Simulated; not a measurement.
# Ionisation of Bi²⁺: one atom, several choices of exchange strength α

How much does the choice of exchange strength α matter for taking an electron from Bi²⁺? Both Bi²⁺ ([Hg] 6p1) and Bi³⁺ ([Hg]) are run for each choice.

Method: Dirac Kohn-Sham, spin-unpolarised, spherical densities, finite nucleus; open shells are shared between the two j in proportion to 2j + 1. Code: a radial shooting solver on a logarithmic mesh, Libxc functionals.

### Step 1. The atom as given

```
element       : bismuth (Z = 83)
charge        : +2
electrons     : 81
configuration : [Hg] 6p1
ion           : Bi³⁺, [Hg]
choices       : α = 0.593; α = 0.652; α = 0.667; α = 0.717; α = 0.946; α = 0.953; α = 0.976; α = 1.005
```

The outer shells:

Bi²⁺
```
[Hg] core
6p [↑ ][  ][  ]
```

Bi³⁺
```
[Xe] core
4f [↑↓][↑↓][↑↓][↑↓][↑↓][↑↓][↑↓]
5d [↑↓][↑↓][↑↓][↑↓][↑↓]
6s [↑↓]
```

### Step 2. α = 0.593: Bi²⁺

Settings of this run:

```text
Z 83
configuration [Hg] 6p1
relativity Dirac
functional xalpha 0.593
spin unpolarised
j_filling average
nucleus finite rms 5.5211 fm
c 137.035999084
```

### Step 3. α = 0.593: Bi³⁺

Settings, as their differences from step 2:

```diff
@@ -1,3 +1,3 @@
 Z 83
-configuration [Hg] 6p1
+configuration [Hg]
 relativity Dirac
```

### Step 4. α = 0.652: Bi²⁺

Settings of this run:

```text
Z 83
configuration [Hg] 6p1
relativity Dirac
functional xalpha 0.652
spin unpolarised
j_filling average
nucleus finite rms 5.5211 fm
c 137.035999084
```

### Step 5. α = 0.652: Bi³⁺

Settings, as their differences from step 4:

```diff
@@ -1,3 +1,3 @@
 Z 83
-configuration [Hg] 6p1
+configuration [Hg]
 relativity Dirac
```

### Step 6. α = 0.667: Bi²⁺

Settings of this run:

```text
Z 83
configuration [Hg] 6p1
relativity Dirac
functional xalpha 0.667
spin unpolarised
j_filling average
nucleus finite rms 5.5211 fm
c 137.035999084
```

### Step 7. α = 0.667: Bi³⁺

Settings, as their differences from step 6:

```diff
@@ -1,3 +1,3 @@
 Z 83
-configuration [Hg] 6p1
+configuration [Hg]
 relativity Dirac
```

### Step 8. α = 0.717: Bi²⁺

Settings of this run:

```text
Z 83
configuration [Hg] 6p1
relativity Dirac
functional xalpha 0.717
spin unpolarised
j_filling average
nucleus finite rms 5.5211 fm
c 137.035999084
```

### Step 9. α = 0.717: Bi³⁺

Settings, as their differences from step 8:

```diff
@@ -1,3 +1,3 @@
 Z 83
-configuration [Hg] 6p1
+configuration [Hg]
 relativity Dirac
```

### Step 10. α = 0.946: Bi²⁺

Settings of this run:

```text
Z 83
configuration [Hg] 6p1
relativity Dirac
functional xalpha 0.946
spin unpolarised
j_filling average
nucleus finite rms 5.5211 fm
c 137.035999084
```

### Step 11. α = 0.946: Bi³⁺

Settings, as their differences from step 10:

```diff
@@ -1,3 +1,3 @@
 Z 83
-configuration [Hg] 6p1
+configuration [Hg]
 relativity Dirac
```

### Step 12. α = 0.953: Bi²⁺

Settings of this run:

```text
Z 83
configuration [Hg] 6p1
relativity Dirac
functional xalpha 0.953
spin unpolarised
j_filling average
nucleus finite rms 5.5211 fm
c 137.035999084
```

### Step 13. α = 0.953: Bi³⁺

Settings, as their differences from step 12:

```diff
@@ -1,3 +1,3 @@
 Z 83
-configuration [Hg] 6p1
+configuration [Hg]
 relativity Dirac
```

### Step 14. α = 0.976: Bi²⁺

Settings of this run:

```text
Z 83
configuration [Hg] 6p1
relativity Dirac
functional xalpha 0.976
spin unpolarised
j_filling average
nucleus finite rms 5.5211 fm
c 137.035999084
```

### Step 15. α = 0.976: Bi³⁺

Settings, as their differences from step 14:

```diff
@@ -1,3 +1,3 @@
 Z 83
-configuration [Hg] 6p1
+configuration [Hg]
 relativity Dirac
```

### Step 16. α = 1.005: Bi²⁺

Settings of this run:

```text
Z 83
configuration [Hg] 6p1
relativity Dirac
functional xalpha 1.005
spin unpolarised
j_filling average
nucleus finite rms 5.5211 fm
c 137.035999084
```

### Step 17. α = 1.005: Bi³⁺

Settings, as their differences from step 16:

```diff
@@ -1,3 +1,3 @@
 Z 83
-configuration [Hg] 6p1
+configuration [Hg]
 relativity Dirac
```

Before running it: what results should come out? Wanted: for each run, exchange strength α; E(Bi²⁺); Δ-SCF; −ε(HOMO); <r> HOMO; error.

As calculated:

```
exchange strength α  E(Bi²⁺) (hartree)  Δ-SCF (eV)  −ε(HOMO) (eV)  <r> HOMO (bohr)  error (eV)
          α = 0.593        -21512.1514      21.964         16.956            2.762       -3.61
          α = 0.652        -21545.5363      22.569         17.506            2.724       -3.00
          α = 0.667        -21554.0324      22.724         17.648            2.715       -2.85
          α = 0.717        -21582.3775      23.245         18.122            2.685       -2.33
          α = 0.946        -21712.6822      25.705         20.377            2.557       +0.13
          α = 0.953        -21716.6779      25.782         20.448            2.553       +0.21
          α = 0.976        -21729.8116      26.036         20.681            2.541       +0.47
          α = 1.005        -21746.3830      26.358         20.978            2.526       +0.79
```

In words: The NIST Atomic Spectra Database lists 25.571 eV (measured). Nearest is α = 0.946 (+0.13 eV off), farthest α = 0.593 (-3.61 eV). The ionisation energies span 4.39 eV, the total energies of Bi²⁺ 6374 eV: most of the change in the total cancels in the difference. α = 2/3 is LDA exchange; there is no correlation term. The tabulated value is met near α = 0.93. Spin polarisation and multiplet splitting are left out, so open shells lie too high by an amount that depends on their filling. Sharing an open shell by 2j + 1 raises it above the true ground level by a part of the spin-orbit splitting, which enters the differences from NIST.

**Sources of the measured values.**

From NIST Atomic Spectra Database: ionisation energy of Bi²⁺ 25.5708 eV.

Cost: 16 timed runs behind this took 0.2 to 0.22 s of wall time each (median 0.21 s), on one thread (processor not recorded).
